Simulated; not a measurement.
# NaHF2: a line through a two-coordinate scan, part 2 of 2

How does the energy of NaHF₂ (R-3m, No. 166; 4 atoms in the cell) vary with lattice constant c, at lattice constant a (and b) = 3.396 Å?

DFT PBE+D3(BJ), scalar-relativistic, plane waves, PAW. Earlier steps stand in the parts before.

## (6) The run at (3.396 Å, 15.81 Å)

Contents of input.yaml:

```yaml
crystal:
  lattice:
    - [1.6981, 0.9803984921, 5.2684333333]
    - [-1.6981, 0.9803984921, 5.2684333333]
    - [0.0, -1.9607969842, 5.2684333333]
  atoms:
    - { symbol: Na, position: [0.0, 0.0, 0.0] }
    - { symbol: H, position: [0.5, 0.5, 0.5] }
    - { symbol: F, position: [0.4172472278, 0.4172472278, 0.4172472278] }
    - { symbol: F, position: [0.5827527722, 0.5827527722, 0.5827527722] }
basis:
  ecutwfc: 520.0
kpoints:
  mp_grid: { grid: [9, 9, 9] }
hamiltonian:
  xc: pbe
  dispersion: d3bj
scf:
  occupations: { method: gaussian, width: 0.05 }
output:
  forces: true
  stress: true
  eigenvalues: true
```

Command:

```
dft run input.yaml --threads 1 --pin off --max-ram 2048MiB --backend cpu --events-out ev --progress --plain --runs-dir out
```

Log, cut to the lines that bear on the results:

```text
Warning: RAYON_NUM_THREADS=1 ignored (pool sized by the plan → 1); use --threads N
[...]
Pseudopotentials: kind: paw
Pseudopotential: Na, paw, valence charge 9, recommended cutoff 420 eV (normal), Na.paw
Pseudopotential: H, paw, valence charge 1, recommended cutoff 420 eV (normal), H.paw
Pseudopotential: F, paw, valence charge 7, recommended cutoff 420 eV (normal), F.paw
Functional definition: PBE
[...]
Crystal: 4 atoms, lattice volume = 52.626 Å³
Basis set: ecut = 520 eV, 1441 PW (Γ), FFT grids on a1−a3, a2−a3, a3, exchange–correlation on 54×54×90 points (8 copies of the dense FFT grid, shifted against one another)
Bands: 16, of which v1, the nominal top of the filled ones, is band 12 counted from 1 (11 counted from 0)
Symmetry: 12 space group operations
Space group: R-3m (ITA 166), of the structure as read, at distance tolerance 3.7e-5 Å
k-points: 85 of 729
[...]
SCF iter   6: F=-3122.225425 eV  HF=-3122.225425 eV  |F-HF|=2.53e-9  |Δ(HF+E_count)|=   1.42e-7  Δρ=2.09e-6  dr2=1.16e-9  ethr=1.32e-10  ⟨swp⟩=2.0  Hψ=4462  notcnv=0
[...]
SCF converged after 6 iterations
Free energy (F): -3122.225425 eV
[...]
E sigma→0 (E₀):  -3122.225425 eV
Fermi energy:    0.844455 eV
[...]
--- Forces (eV/Å), atoms counted from 1 ---
  atom   1  Na    -0.00000000     0.00000000    -0.00000000
  atom   2  H      0.00000000     0.00000000     0.00000000
  atom   3  F      0.00000000     0.00000000     2.15405224
  atom   4  F     -0.00000000    -0.00000000    -2.15405224
[...]
--- Stress (GPa, compression-positive) ---
       -0.181812       0.000000      -0.000000
        0.000000      -0.181812      -0.000000
       -0.000000      -0.000000     -24.057543
  P = ⅓ Tr σ = -8.1404 GPa (-81.404 kbar)
--- Band table (eV; the first three rows and the last of 85) ---
  k-point 0: bands = ["-49.1627", "-21.9586", "-21.7182", "-21.0622", "-21.0622", "-20.7306", "-6.2797", "-2.7743", "-2.4310", "-2.4310", "-2.3377", "-2.3377", "3.9058", "9.8301", "9.9026", "11.8703"]
[...]
```

It took 8.9 s on 1 thread of Intel Xeon at 2.50GHz (Skylake/Cascade Lake), shared host; peak memory 0.39 GiB.

Energy on the map's scale: 147 meV/atom.

## (7) Grid point (3.396 Å, 16.80 Å)

input.yaml, as its differences from that of step 6:

```diff
@@ -2,5 +2,5 @@
   lattice:
-    - [1.6981, 0.9803984921, 5.2684333333]
-    - [-1.6981, 0.9803984921, 5.2684333333]
-    - [0.0, -1.9607969842, 5.2684333333]
+    - [1.6981, 0.9803984921, 5.6]
+    - [-1.6981, 0.9803984921, 5.6]
+    - [0.0, -1.9607969842, 5.6]
   atoms:
```

Command:

```
dft run input.yaml --threads 1 --pin off --max-ram 2048MiB --backend cpu --events-out ev --progress --plain --runs-dir out
```

Log, cut to the lines that bear on the results:

```text
Warning: RAYON_NUM_THREADS=1 ignored (pool sized by the plan → 1); use --threads N
[...]
Pseudopotentials: kind: paw
Pseudopotential: Na, paw, valence charge 9, recommended cutoff 420 eV (normal), Na.paw
Pseudopotential: H, paw, valence charge 1, recommended cutoff 420 eV (normal), H.paw
Pseudopotential: F, paw, valence charge 7, recommended cutoff 420 eV (normal), F.paw
Functional definition: PBE
[...]
Crystal: 4 atoms, lattice volume = 55.938 Å³
Basis set: ecut = 520 eV, 1497 PW (Γ), FFT grids on a1−a3, a2−a3, a3, exchange–correlation on 54×54×90 points (8 copies of the dense FFT grid, shifted against one another)
Bands: 16, of which v1, the nominal top of the filled ones, is band 12 counted from 1 (11 counted from 0)
Symmetry: 12 space group operations
Space group: R-3m (ITA 166), of the structure as read, at distance tolerance 3.8e-5 Å
k-points: 85 of 729
[...]
SCF iter   6: F=-3121.678243 eV  HF=-3121.678242 eV  |F-HF|=3.33e-8  |Δ(HF+E_count)|=   5.71e-7  Δρ=5.66e-6  dr2=7.03e-9  ethr=3.64e-10  ⟨swp⟩=2.1  Hψ=4828  notcnv=0
[...]
SCF converged after 6 iterations
Free energy (F): -3121.678243 eV
[...]
E sigma→0 (E₀):  -3121.678243 eV
Fermi energy:    0.283750 eV
[...]
--- Forces (eV/Å), atoms counted from 1 ---
  atom   1  Na    -0.00000000     0.00000000     0.00000000
  atom   2  H     -0.00000000     0.00000000     0.00000000
  atom   3  F      0.00000000    -0.00000000     2.29481362
  atom   4  F     -0.00000000     0.00000000    -2.29481362
[...]
--- Stress (GPa, compression-positive) ---
       -0.580428       0.000000      -0.000000
        0.000000      -0.580428       0.000000
       -0.000000       0.000000     -28.686958
  P = ⅓ Tr σ = -9.9493 GPa (-99.493 kbar)
--- Band table (eV; the first three rows and the last of 85) ---
  k-point 0: bands = ["-49.7460", "-22.0382", "-21.9952", "-21.6498", "-21.6498", "-21.2033", "-6.1736", "-3.1467", "-2.6028", "-2.6028", "-2.5458", "-2.5458", "3.0249", "8.1729", "9.1067", "10.9530"]
[...]
```

Wall time 12 s (1 thread of Intel Xeon at 2.50GHz (Skylake/Cascade Lake), shared host); peak memory 0.39 GiB.

Energy on the map's scale: 283 meV/atom.

## (8) The line in numbers

This closing draws on all 2 parts.

| lattice constant c (Å) | step | energy (meV/atom) | slope (meV/atom per Å) | pressure (GPa) | band gap on the k-mesh (eV) | largest force on an atom (eV/Å) |
| --- | --- | --- | --- | --- | --- | --- |
| 10.83 | 3 | 874 | −767 | 56 | 6.57 | 16.0 |
| 11.83 | – | 321 | −378 | 29 | 7.07 | 7.5 |
| 12.82 | – | 71 | −144 | 12 | 7.29 | 2.6 |
| 13.82 | 4 | 2.8 | −4 | 1 | 7.10 | 0.1 |
| 14.81 | 5 | 43 | 78 | −5 | 6.68 | 1.5 |
| 15.81 | 6 | 147 | 125 | −8 | 6.12 | 2.2 |
| 16.80 | 7 | 283 | 149 | −10 | 5.48 | 2.3 |

Energies count from the relaxed crystal. Rows without a step come from runs not printed here or follow by symmetry. Slopes come from the forces (and the stress, where the cell changes), not from differences of energies.

What this shows: Along the line the energy is lowest at 13.82 Å, 2.8 meV/atom from the zero. A fit to energies and slopes at the lowest point and its two neighbours puts the minimum at 13.856 Å, with a curvature of about 100 meV/atom per Å². The well is lopsided: two grid steps out, the energy rises by 318 meV/atom towards smaller values and 144 meV/atom towards larger ones. The highest point computed, at 10.83 Å, lies 871 meV/atom above the lowest. This is one cut through a surface in two coordinates; the map's lowest point lies off it. With the other coordinates free, the energies away from the reference would be the same or lower. Where forces pass 15 eV/Å atoms stand far too close, the PAW spheres overlap strongly and those numbers are rough.

These are semilocal Kohn-Sham gaps, which aren't the measured quantity. Such gaps usually fall short of the measured ones.
